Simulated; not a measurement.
# Mg2ZnO3: further runs on a relaxed guess, part 2 of 2

The task, for Mg2ZnO3: compute bands, density of states and charges, tighten the relaxation and compute its phonons.

DFT PBE, scalar-relativistic, plane waves, PAW.

## 5. Phonons on a q mesh

File input.yaml:

```yaml
crystal:
  lattice:
    - [3.2663102411, 2.9e-09, 0.0]
    - [-1.6331551231, 2.828707644, 0.0]
    - [0.0, 0.0, 7.9619436253]
  atoms:
    - { symbol: Mg, position: [0.6666666667, 0.3333333333, 0.3347800551] }
    - { symbol: Mg, position: [0.3333333333, 0.6666666667, 0.6687536518] }
    - { symbol: Zn, position: [0.0, 0.0, -0.0025109625] }
    - { symbol: O, position: [0.6666666667, 0.3333333333, 0.0844342054] }
    - { symbol: O, position: [0.3333333333, 0.6666666667, 0.4176511174] }
    - { symbol: O, position: [0.0, 0.0, 0.7468919329] }
basis:
  ecutwfc: 420
kpoints:
  mp_grid: { grid: [12, 12, 4] }
hamiltonian:
  xc: pbe
scf:
  occupations: { method: fixed }
output:
  eigenvalues: true
phonons:
  method: dfpt
  dielectric: true
  rigid_motions: translations
  eigenvectors: true
  qmesh: [3, 3, 1]
  temperatures: { t_max: 1000, t_step: 100 }
  qpath:
    path:
      - [[0.0, 0.0, 0.0], [0.5, 0.0, 0.0], [0.33333333, 0.33333333, 0.0], [0.0, 0.0, 0.0], [0.0, 0.0, 0.5], [0.5, 0.0, 0.5], [0.33333333, 0.33333333, 0.5], [0.0, 0.0, 0.5]]
      - [[0.5, 0.0, 0.5], [0.5, 0.0, 0.0]]
      - [[0.33333333, 0.33333333, 0.5], [0.33333333, 0.33333333, 0.0]]
    npoints: 8
```

Started as:

```bash
> dft run input.yaml --threads 1 --pin off --max-ram 2560MiB --backend cpu --events-out ev --progress --plain --runs-dir out
```

What it wrote:

```text
Warning: phonons: the dynamical matrix that this run interpolates holds no multipole term above the dipole-dipole one, and a site of this crystal is no centre of inversion, so its interpolated transverse optical and acoustic branches and sound speeds can stay off near Gamma, and the density of states and the thermodynamics with them. What a run solves at a wave vector of phonons.qpoints, Gamma apart, where the deck admits one, is free of this, and under fd what a larger phonons.supercell samples
Warning: RAYON_NUM_THREADS=1 ignored (pool sized by the plan → 1); use --threads N
[... 10 set-up lines as earlier in the session ...]
Crystal: 6 atoms, lattice volume = 73.564 Å³
Basis set: ecut = 420 eV, 1515 PW (Γ), exchange–correlation on 48×48×108 points (8 copies of the dense FFT grid, shifted against one another)
Bands: 31, of which v1, the nominal top of the filled ones, is band 25 counted from 1 (24 counted from 0)
[... 1 set-up line as earlier in the session ...]
k-points: 164 of 576 (irreducible under 2 space group operations, time reversal used)
[... 10 set-up lines as earlier in the session ...]
SCF iter   1: F=—  HF=-8874.752235 eV  |F-HF|=—  |Δ(HF+E_count)|=         —  Δρ=1.37e-3  dr2=2.09e-3  ethr=1.77e-3  ⟨swp⟩=5.0  Hψ=19109  notcnv=0  defer=646
preconditioner: auto → Resta (q_TF=auto, 2.558 Å⁻¹)  ε∞=4.6  [insulator: Δε(μ)=1.930 eV  Ē_g=13.346 eV  n_scr=24 (ndim 8)  ℏωp=25.2 eV  f_vac=0.016  ε∞_Penn≈4.6]
SCF iter   2: F=—  HF=-8874.751301 eV  |F-HF|=—  |Δ(HF+E_count)|=   9.35e-4  Δρ=6.29e-4  dr2=3.25e-4  ethr=4.17e-6  ⟨swp⟩=2.3  Hψ=8704  notcnv=0  defer=656
SCF iter   3: F=—  HF=-8874.751267 eV  |F-HF|=—  |Δ(HF+E_count)|=   3.35e-5  Δρ=2.80e-4  dr2=1.25e-4  ethr=6.50e-7  ⟨swp⟩=2.0  Hψ=7025  notcnv=0  defer=656
SCF iter   4: F=—  HF=-8874.751267 eV  |F-HF|=—  |Δ(HF+E_count)|=   2.02e-7  Δρ=1.28e-4  dr2=1.17e-5  ethr=2.50e-7  ⟨swp⟩=2.0  Hψ=7047  notcnv=0  defer=656
SCF iter   5: F=—  HF=-8874.751265 eV  |F-HF|=—  |Δ(HF+E_count)|=   2.11e-6  Δρ=5.11e-5  dr2=2.02e-6  ethr=2.35e-8  ⟨swp⟩=2.0  Hψ=7575  notcnv=0  defer=299
SCF iter   6: F=—  HF=-8874.751265 eV  |F-HF|=—  |Δ(HF+E_count)|=   3.79e-7  Δρ=2.45e-5  dr2=3.67e-7  ethr=4.03e-9  ⟨swp⟩=2.0  Hψ=7081  notcnv=0  defer=299
SCF iter   7: F=—  HF=-8874.751265 eV  |F-HF|=—  |Δ(HF+E_count)|=   8.76e-8  Δρ=1.05e-5  dr2=7.83e-8  ethr=7.34e-10  ⟨swp⟩=2.0  Hψ=7081  notcnv=0  defer=299
SCF iter   8: F=—  HF=-8874.751265 eV  |F-HF|=—  |Δ(HF+E_count)|=   2.27e-8  Δρ=3.39e-6  dr2=8.46e-9  ethr=1.57e-10  ⟨swp⟩=2.8  Hψ=8505  notcnv=0  defer=299
SCF iter   9: F=—  HF=-8874.751265 eV  |F-HF|=—  |Δ(HF+E_count)|=  2.16e-10  Δρ=1.34e-6  dr2=1.19e-9  ethr=1.69e-11  ⟨swp⟩=2.0  Hψ=8602  notcnv=0  defer=299
SCF iter  10: F=—  HF=-8874.751265 eV  |F-HF|=—  |Δ(HF+E_count)|=  5.02e-10  Δρ=8.65e-7  dr2=5.20e-10  ethr=2.38e-12  ⟨swp⟩=2.0  Hψ=7438  notcnv=0  defer=299
SCF iter  11: F=-8874.751265 eV  HF=-8874.751265 eV  |F-HF|=3.27e-11  |Δ(HF+E_count)|=  1.09e-11  Δρ=3.56e-7  dr2=8.50e-11  ethr=1.00e-12  ⟨swp⟩=10.1  Hψ=32229  notcnv=0
SCF 1 converged in 11 iterations: F = -8874.751265 eV  dr2 = 8.50e-11
DFPT response loops at Γ: preconditioner auto → Resta (q_TF=auto, 2.558 Å⁻¹)  ε∞=5.6 (no band partly filled); β = 1.00, the filter's whole step (`scf.mixing.beta` (0.50) is not read by the response loops at its default; to damp them type it under 1.00, their step now; it binds the ground state too); Broyden in place of MSR1
── the response to a field inside a basis, on 12×12×4 k-points: an SCF that follows is theirs, and a resumed run solves both again ──
Bands: 26, of which v1, the nominal top of the filled ones, is band 25 counted from 1 (24 counted from 0)
k-points: 156 of 576 (irreducible under 2 space group operations, time reversal used)
Initial density: handed on by an earlier stage of this run
Initial wavefunctions: pseudopotential atomic-orbital guess (no wavefunctions were taken with the density)
Eigensolver: Dense (156 Hₖ)
SCF iter   1: F=—  HF=-8874.736704 eV  |F-HF|=—  |Δ(HF+E_count)|=         —  Δρ=4.83e-4  dr2=3.90e-5  ethr=1.00e-1
preconditioner: auto → Resta (q_TF=auto, 2.558 Å⁻¹)  ε∞=6.8  [insulator: Δε(μ)=2.149 eV  Ē_g=10.448 eV  n_scr=24 (ndim 8)  ℏωp=25.2 eV  f_vac=0.016  ε∞_Penn≈6.8]
SCF iter   2: F=—  HF=-8874.736709 eV  |F-HF|=—  |Δ(HF+E_count)|=   5.15e-6  Δρ=2.60e-4  dr2=2.01e-5  ethr=7.80e-8
SCF iter   3: F=—  HF=-8874.736711 eV  |F-HF|=—  |Δ(HF+E_count)|=   1.97e-6  Δρ=8.21e-5  dr2=1.14e-6  ethr=4.03e-8
SCF iter   4: F=—  HF=-8874.736710 eV  |F-HF|=—  |Δ(HF+E_count)|=   8.78e-7  Δρ=2.60e-5  dr2=2.75e-7  ethr=2.27e-9
SCF iter   5: F=-8874.736710 eV  HF=-8874.736710 eV  |F-HF|=3.49e-8  |Δ(HF+E_count)|=   1.28e-7  Δρ=6.70e-6  dr2=1.31e-8  ethr=5.49e-10
SCF 1 converged in 5 iterations: F = -8874.736710 eV  dr2 = 1.31e-8
DFPT response loops at Γ: preconditioner auto → Resta (q_TF=auto, 2.558 Å⁻¹)  ε∞=5.3 (no band partly filled); β = 1.00, the filter's whole step (`scf.mixing.beta` (0.50) is not read by the response loops at its default; to damp them type it under 1.00, their step now; it binds the ground state too); Broyden in place of MSR1
NSCF: frozen V_eff on 69 k-points
NSCF: frozen V_eff on 624 k-points
DFPT response loops at q = (0, 0.3333333333333333, 0) (fractional): preconditioner auto → Resta (q_TF=auto, 2.558 Å⁻¹)  ε∞=5.6 (no band partly filled); β = 1.00, the filter's whole step (`scf.mixing.beta` (0.50) is not read by the response loops at its default; to damp them type it under 1.00, their step now; it binds the ground state too); Broyden in place of MSR1
NSCF: frozen V_eff on 600 k-points
DFPT response loops at q = (0.3333333333333333, 0.3333333333333333, 0) (fractional): mixed as the last ones told, above
```

Run time: 22 min. Hardware: 1 thread of Intel Xeon 6975P-C (Granite Rapids), shared host.

The run hit its time limit, so its numbers aren't used.

## 6. Zone-centre modes

input.yaml, as its differences from that of step 5:

```diff
@@ -27,9 +27 @@
   eigenvectors: true
-  qmesh: [3, 3, 1]
-  temperatures: { t_max: 1000, t_step: 100 }
-  qpath:
-    path:
-      - [[0.0, 0.0, 0.0], [0.5, 0.0, 0.0], [0.33333333, 0.33333333, 0.0], [0.0, 0.0, 0.0], [0.0, 0.0, 0.5], [0.5, 0.0, 0.5], [0.33333333, 0.33333333, 0.5], [0.0, 0.0, 0.5]]
-      - [[0.5, 0.0, 0.5], [0.5, 0.0, 0.0]]
-      - [[0.33333333, 0.33333333, 0.5], [0.33333333, 0.33333333, 0.0]]
-    npoints: 8
```

Started as:

```bash
> dft run input.yaml --threads 1 --pin off --max-ram 2560MiB --backend cpu --events-out ev --progress --plain --runs-dir out
```

What it wrote:

```text
Warning: RAYON_NUM_THREADS=1 ignored (pool sized by the plan → 1); use --threads N
[... 10 set-up lines as earlier in the session ...]
Crystal: 6 atoms, lattice volume = 73.564 Å³
Basis set: ecut = 420 eV, 1515 PW (Γ), exchange–correlation on 48×48×108 points (8 copies of the dense FFT grid, shifted against one another)
Bands: 31, of which v1, the nominal top of the filled ones, is band 25 counted from 1 (24 counted from 0)
[... 1 set-up line as earlier in the session ...]
k-points: 164 of 576 (irreducible under 2 space group operations, time reversal used)
[... 10 set-up lines as earlier in the session ...]
SCF iter   1: F=—  HF=-8874.752235 eV  |F-HF|=—  |Δ(HF+E_count)|=         —  Δρ=1.37e-3  dr2=2.09e-3  ethr=1.77e-3  ⟨swp⟩=5.0  Hψ=19109  notcnv=0  defer=646
preconditioner: auto → Resta (q_TF=auto, 2.558 Å⁻¹)  ε∞=4.6  [insulator: Δε(μ)=1.930 eV  Ē_g=13.346 eV  n_scr=24 (ndim 8)  ℏωp=25.2 eV  f_vac=0.016  ε∞_Penn≈4.6]
SCF iter   2: F=—  HF=-8874.751301 eV  |F-HF|=—  |Δ(HF+E_count)|=   9.35e-4  Δρ=6.29e-4  dr2=3.25e-4  ethr=4.17e-6  ⟨swp⟩=2.3  Hψ=8704  notcnv=0  defer=656
SCF iter   3: F=—  HF=-8874.751267 eV  |F-HF|=—  |Δ(HF+E_count)|=   3.35e-5  Δρ=2.80e-4  dr2=1.25e-4  ethr=6.50e-7  ⟨swp⟩=2.0  Hψ=7025  notcnv=0  defer=656
SCF iter   4: F=—  HF=-8874.751267 eV  |F-HF|=—  |Δ(HF+E_count)|=   2.02e-7  Δρ=1.28e-4  dr2=1.17e-5  ethr=2.50e-7  ⟨swp⟩=2.0  Hψ=7047  notcnv=0  defer=656
SCF iter   5: F=—  HF=-8874.751265 eV  |F-HF|=—  |Δ(HF+E_count)|=   2.11e-6  Δρ=5.11e-5  dr2=2.02e-6  ethr=2.35e-8  ⟨swp⟩=2.0  Hψ=7575  notcnv=0  defer=299
SCF iter   6: F=—  HF=-8874.751265 eV  |F-HF|=—  |Δ(HF+E_count)|=   3.79e-7  Δρ=2.45e-5  dr2=3.67e-7  ethr=4.03e-9  ⟨swp⟩=2.0  Hψ=7081  notcnv=0  defer=299
SCF iter   7: F=—  HF=-8874.751265 eV  |F-HF|=—  |Δ(HF+E_count)|=   8.76e-8  Δρ=1.05e-5  dr2=7.83e-8  ethr=7.34e-10  ⟨swp⟩=2.0  Hψ=7081  notcnv=0  defer=299
SCF iter   8: F=—  HF=-8874.751265 eV  |F-HF|=—  |Δ(HF+E_count)|=   2.27e-8  Δρ=3.39e-6  dr2=8.46e-9  ethr=1.57e-10  ⟨swp⟩=2.8  Hψ=8505  notcnv=0  defer=299
SCF iter   9: F=—  HF=-8874.751265 eV  |F-HF|=—  |Δ(HF+E_count)|=  2.16e-10  Δρ=1.34e-6  dr2=1.19e-9  ethr=1.69e-11  ⟨swp⟩=2.0  Hψ=8602  notcnv=0  defer=299
SCF iter  10: F=—  HF=-8874.751265 eV  |F-HF|=—  |Δ(HF+E_count)|=  5.02e-10  Δρ=8.65e-7  dr2=5.20e-10  ethr=2.38e-12  ⟨swp⟩=2.0  Hψ=7438  notcnv=0  defer=299
SCF iter  11: F=-8874.751265 eV  HF=-8874.751265 eV  |F-HF|=3.27e-11  |Δ(HF+E_count)|=  1.09e-11  Δρ=3.56e-7  dr2=8.50e-11  ethr=1.00e-12  ⟨swp⟩=10.1  Hψ=32229  notcnv=0
SCF 1 converged in 11 iterations: F = -8874.751265 eV  dr2 = 8.50e-11
DFPT response loops at Γ: preconditioner auto → Resta (q_TF=auto, 2.558 Å⁻¹)  ε∞=5.6 (no band partly filled); β = 1.00, the filter's whole step (`scf.mixing.beta` (0.50) is not read by the response loops at its default; to damp them type it under 1.00, their step now; it binds the ground state too); Broyden in place of MSR1
── the response to a field inside a basis, on 12×12×4 k-points: an SCF that follows is theirs, and a resumed run solves both again ──
Bands: 26, of which v1, the nominal top of the filled ones, is band 25 counted from 1 (24 counted from 0)
k-points: 156 of 576 (irreducible under 2 space group operations, time reversal used)
[... 2 set-up lines as earlier in the session ...]
Eigensolver: Dense (156 Hₖ)
SCF iter   1: F=—  HF=-8874.736704 eV  |F-HF|=—  |Δ(HF+E_count)|=         —  Δρ=4.83e-4  dr2=3.90e-5  ethr=1.00e-1
preconditioner: auto → Resta (q_TF=auto, 2.558 Å⁻¹)  ε∞=6.8  [insulator: Δε(μ)=2.149 eV  Ē_g=10.448 eV  n_scr=24 (ndim 8)  ℏωp=25.2 eV  f_vac=0.016  ε∞_Penn≈6.8]
SCF iter   2: F=—  HF=-8874.736709 eV  |F-HF|=—  |Δ(HF+E_count)|=   5.15e-6  Δρ=2.60e-4  dr2=2.01e-5  ethr=7.80e-8
SCF iter   3: F=—  HF=-8874.736711 eV  |F-HF|=—  |Δ(HF+E_count)|=   1.97e-6  Δρ=8.21e-5  dr2=1.14e-6  ethr=4.03e-8
SCF iter   4: F=—  HF=-8874.736710 eV  |F-HF|=—  |Δ(HF+E_count)|=   8.78e-7  Δρ=2.60e-5  dr2=2.75e-7  ethr=2.27e-9
SCF iter   5: F=-8874.736710 eV  HF=-8874.736710 eV  |F-HF|=3.49e-8  |Δ(HF+E_count)|=   1.28e-7  Δρ=6.70e-6  dr2=1.31e-8  ethr=5.49e-10
SCF 1 converged in 5 iterations: F = -8874.736710 eV  dr2 = 1.31e-8
DFPT response loops at Γ: preconditioner auto → Resta (q_TF=auto, 2.558 Å⁻¹)  ε∞=5.3 (no band partly filled); β = 1.00, the filter's whole step (`scf.mixing.beta` (0.50) is not read by the response loops at its default; to damp them type it under 1.00, their step now; it binds the ground state too); Broyden in place of MSR1
SCF converged after 11 iterations
Free energy (F): -8874.751265 eV
Harris-Foulkes:  -8874.751265 eV  (|F-HF|=3.27e-11)
Internal energy: -8874.751265 eV  (E = F + TS)
E sigma→0 (E₀):  -8874.751265 eV
Fermi energy:    5.676953 eV
--- Per-component energies (eV) ---
  E_band       = -656.635005
  E_kinetic    = 812.044515
  E_local      = -5816.864586  (includes V_loc(G=0)·N_el)
  E_nonlocal   = 953.173192
  E_hartree    = 2185.259057
  E_xc         = -418.363320
  E_vxc        = -411.697742  (∫ρ·V_xc dr)
  E_paw        = -2889.717967  (= ΣΔE_a)
  E_vpaw       = -563.815161  (= ΣTr[D̂ρ^β])
  E_aug_tail   = 0.006994  (compensation charges beyond the density's cutoff)
  E_ewald      = -3700.289150
  E_smearing   = -0.000000  (= −TS)
  E_closure    = -0.000000  (closes the sum)
  Σ components = -8874.751265   (vs F -8874.751265, Δ=0.00e0)
--- Band table (eV; the first three rows and the last of 164) ---
  k-point 0: bands = ["-66.8931", "-66.8860", "-33.6656", "-33.6470", "-33.6419", "-33.6419", "-33.6321", "-33.6321", "-11.3877", "-10.9120", "-10.5850", "0.6198", "0.6198", "0.6482", "1.5257", "1.5257", "1.6909", "2.9600", "4.5350", "4.5350", "4.7283", "4.7283", "5.3305", "5.6770", "5.6770", "7.5878", "10.9305", "11.5988", "15.7375", "16.0644", "19.0336"]
  k-point 1: bands = ["-66.8931", "-66.8860", "-33.6656", "-33.6470", "-33.6419", "-33.6419", "-33.6321", "-33.6321", "-11.3661", "-10.9663", "-10.5518", "0.6199", "0.6199", "0.6866", "1.5257", "1.5257", "1.5487", "3.2000", "4.5338", "4.5338", "4.7312", "4.7312", "5.0257", "5.6761", "5.6761", "7.9981", "10.1873", "12.3073", "14.7388", "17.2535", "18.9254"]
  k-point 2: bands = ["-66.8931", "-66.8860", "-33.6655", "-33.6470", "-33.6419", "-33.6419", "-33.6321", "-33.6321", "-11.3397", "-11.0192", "-10.5247", "0.6200", "0.6200", "0.7336", "1.4183", "1.5256", "1.5256", "3.4733", "4.5323", "4.5323", "4.7002", "4.7338", "4.7338", "5.6749", "5.6749", "8.5608", "9.5124", "12.9107", "14.0705", "18.5417", "18.8457"]
  k-point 163: bands = ["-66.8913", "-66.8843", "-33.6664", "-33.6622", "-33.6550", "-33.6493", "-33.6473", "-33.6426", "-10.8317", "-10.5633", "-10.2354", "0.7128", "0.9194", "1.0641", "1.2116", "1.6099", "2.2460", "2.5499", "2.9770", "3.3413", "3.5674", "3.9514", "4.2955", "4.4335", "4.6730", "12.0528", "12.5185", "12.6988", "14.5342", "15.5328", "16.4309"]
--- Phonons (Γ-DFPT): 12 representative perturbations + reference, on 164 of 576 k-points (Σ response iterations 42) ---
  k mesh reduced under 2 symmetry operations, with k and −k counted as one. Each operation leaves every solved perturbation unchanged. A smaller set is not considered because the run solves the response to a homogeneous field
  ASR residual: 8.125e-4 → 0.000e0 eV/Å²; symmetrization residual: 3.445e-5 eV/Å²
  ASR residual per site (eV/Å²): 7.37e-4 8.13e-4 1.04e-4 1.12e-4 2.22e-4 4.23e-4
  Γ frequencies (cm⁻¹): 0.00 0.00 0.00 96.63 96.63 131.72 131.72 256.27 353.03 361.79 361.79 447.26 478.61 478.61 501.31 501.31 551.38 591.99
  ε∞ (high-frequency dielectric tensor):
        3.611796    -0.000000     0.000000
        0.000000     3.611796     0.000000
        0.000000     0.000000     3.470431
  ε⁰ (static dielectric tensor: ions relaxed, cell fixed):
        7.514208    -0.000000    -0.000000
       -0.000000     7.514208    -0.000000
       -0.000000    -0.000000     6.954098
  ε⁰ − ε∞ (ionic part):
        3.902412    -0.000000    -0.000000
       -0.000000     3.902412    -0.000000
       -0.000000    -0.000000     3.483667
  softest optical mode at Γ: 96.63 cm⁻¹; the repairs (sum rule, projections) moved no ω² at Γ by more than (4.43 cm⁻¹)²
  Born effective charges Z* (e; rows j = field, columns β = displacement):
    site 0:
         1.82405   -0.00000   -0.00000
        -0.00000    1.82405    0.00000
        -0.00000    0.00000    2.05617
    site 1:
         1.83564   -0.00000    0.00000
        -0.00000    1.83564    0.00000
        -0.00000    0.00000    1.89918
    site 2:
         2.11329   -0.00000   -0.00000
        -0.00000    2.11329   -0.00000
        -0.00000   -0.00000    1.72351
    site 3:
        -2.19613    0.00000    0.00000
         0.00000   -2.19613   -0.00000
        -0.00000   -0.00000   -1.69352
    site 4:
        -1.83616    0.00000    0.00000
         0.00000   -1.83616    0.00000
         0.00000    0.00000   -2.00920
    site 5:
        -1.74070    0.00000    0.00000
         0.00000   -1.74070    0.00000
         0.00000    0.00000   -1.97614
  Z* charge neutrality: 5.579e-3 e pre-enforcement
  solved inside a basis spanned on kpoints, on 12×12×4 k-points, its susceptibility summed on 16×16×6: ε∞ is read to err by 1.0e-2, Z* by 1.4e-2 e (field_mesh: kpoints solves on kpoints); Z* is corrected for what the basis lacks
  optical modes at Γ without the LO–TO term, one row a degenerate level:
      ω (cm⁻¹)  modes    IR ((D/Å)²/amu)
         96.63      2             0.0313
        131.72      2             0.0000
        256.27      1             0.4225
        353.03      1             0.0623
        361.79      2            18.6387
        447.26      1            20.8731
        478.61      2            15.0056
        501.31      2            14.5613
        551.38      1             2.5919
        591.99      1             0.1235
  optical modes at Γ + LO–TO along q̂ = [1.0000, 0.0000, 0.0000]:
      ω (cm⁻¹)  modes    IR ((D/Å)²/amu)
         96.63      1             0.0156
         96.93      1             0.0034
        131.72      1             0.0000
        131.72      1             0.0000
        256.27      1             0.4225
        353.03      1             0.0623
        361.79      1             9.3193
        400.69      1             1.1869
        447.26      1            20.8731
        478.61      1             7.5028
        489.93      1             0.1289
        501.31      1             7.2806
        551.38      1             2.5919
        591.99      1             0.1235
        635.80      1            22.7993
  optical modes at Γ + LO–TO along q̂ = [0.0000, 1.0000, 0.0000]:
      ω (cm⁻¹)  modes    IR ((D/Å)²/amu)
         96.63      1             0.0156
         96.93      1             0.0034
        131.72      1             0.0000
        131.72      1             0.0000
        256.27      1             0.4225
        353.03      1             0.0623
        361.79      1             9.3193
        400.69      1             1.1869
        447.26      1            20.8731
        478.61      1             7.5028
        489.93      1             0.1289
        501.31      1             7.2806
        551.38      1             2.5919
        591.99      1             0.1235
        635.80      1            22.7993
  optical modes at Γ + LO–TO along q̂ = [0.0000, 0.0000, 1.0000]:
      ω (cm⁻¹)  modes    IR ((D/Å)²/amu)
         96.63      2             0.0313
        131.72      2             0.0000
        259.10      1             0.0719
        353.24      1             0.0054
        361.79      2            18.6387
        478.61      2            15.0056
        501.31      2            14.5613
        532.91      1             1.5141
        590.69      1             0.2650
        648.93      1            22.2168
```

Wall time 6.4 min (1 thread of Intel Xeon 6975P-C (Granite Rapids), shared host); peak memory 1.7 GiB.

Optical levels at the zone centre, without the three acoustic modes and without the macroscopic field of LO modes (i: imaginary):

```csv
cm⁻¹,modes,IR intensity ((D/Å)²/amu)
97,2,0.03
132,2,0.00
256,1,0.42
353,1,0.06
362,2,18.64
447,1,20.87
479,2,15.01
501,2,14.56
551,1,2.59
592,1,0.12
```

Displacements in the lowest optical mode (97 cm⁻¹), eigenvector over the root of the mass, scaled so that the longest move is 1. It is one member of a degenerate level, so its direction within the level is arbitrary.

```
atom     x      y     z
 Mg1  0.01   0.99  0.00
 Mg2  0.00   0.83  0.00
 Zn3  0.00  -0.94  0.00
  O4  0.00  -0.69  0.00
  O5  0.01   1.00  0.00
  O6  0.00   0.76  0.00
```

Displacements in the highest mode (592 cm⁻¹), eigenvector over the root of the mass, scaled so that the longest move is 1.

```
atom     x     y      z
 Mg1  0.00  0.00  -0.63
 Mg2  0.00  0.00   0.38
 Zn3  0.00  0.00   0.06
  O4  0.00  0.00   0.78
  O5  0.00  0.00   0.33
  O6  0.00  0.00  -1.00
```

Diagonal Born charges in e, distinct sites:

```csv
atom,Z*xx,Z*yy,Z*zz,mean
Mg1,1.82,1.82,2.06,1.90
Mg2,1.84,1.84,1.90,1.86
Zn3,2.11,2.11,1.72,1.98
O4,-2.20,-2.20,-1.69,-2.03
O5,-1.84,-1.84,-2.01,-1.89
O6,-1.74,-1.74,-1.98,-1.82
```

Each polar mode adds Δε = (4.92064×10⁷/V)·S/ν² along x (S its oscillator strength in e²/amu, ν in cm⁻¹, V = 73.56 Å³):

| ν (cm⁻¹) | S_xx | Δε |
| --- | --- | --- |
| 96.6 | 0.0007 | 0.05 |
| 361.8 | 0.4039 | 2.06 |
| 478.6 | 0.3252 | 0.95 |
| 501.3 | 0.3156 | 0.84 |

The sum is 3.90; with ε∞,xx = 3.61 that makes 7.51, and the run's static tensor has 7.51.

## 7. Outcome

What follows sums up all 2 parts.

| quantity | value |
| --- | --- |
| gap | 1.91 eV, direct on the path |
| Bader charges | Mg +1.70, Zn +1.18, O -1.69 to -1.32 e |
| optical modes at Γ (without the LO field) | 97 to 592 cm⁻¹ |
| ε∞, principal values | 3.47, 3.61, 3.61 |
| ε0 with the ions free | 7.0, 7.5, 7.5 |
| mean Born charges | Mg +1.86 to +1.90, Zn +1.98, O -2.03 to -1.82 e |
| LO modes for q along x | 401, 490, 636 cm⁻¹ |

In words: It has a gap of 1.91 eV, with the valence top at Γ and the conduction bottom at Γ on the path. Of the projected weight, the top eV of the valence band is O 2p (84 %), and the lowest eV of the conduction band Zn 4s (32 %) and Mg 3s (29 %). No zone-centre mode is imaginary. That tests stability at Γ alone. 
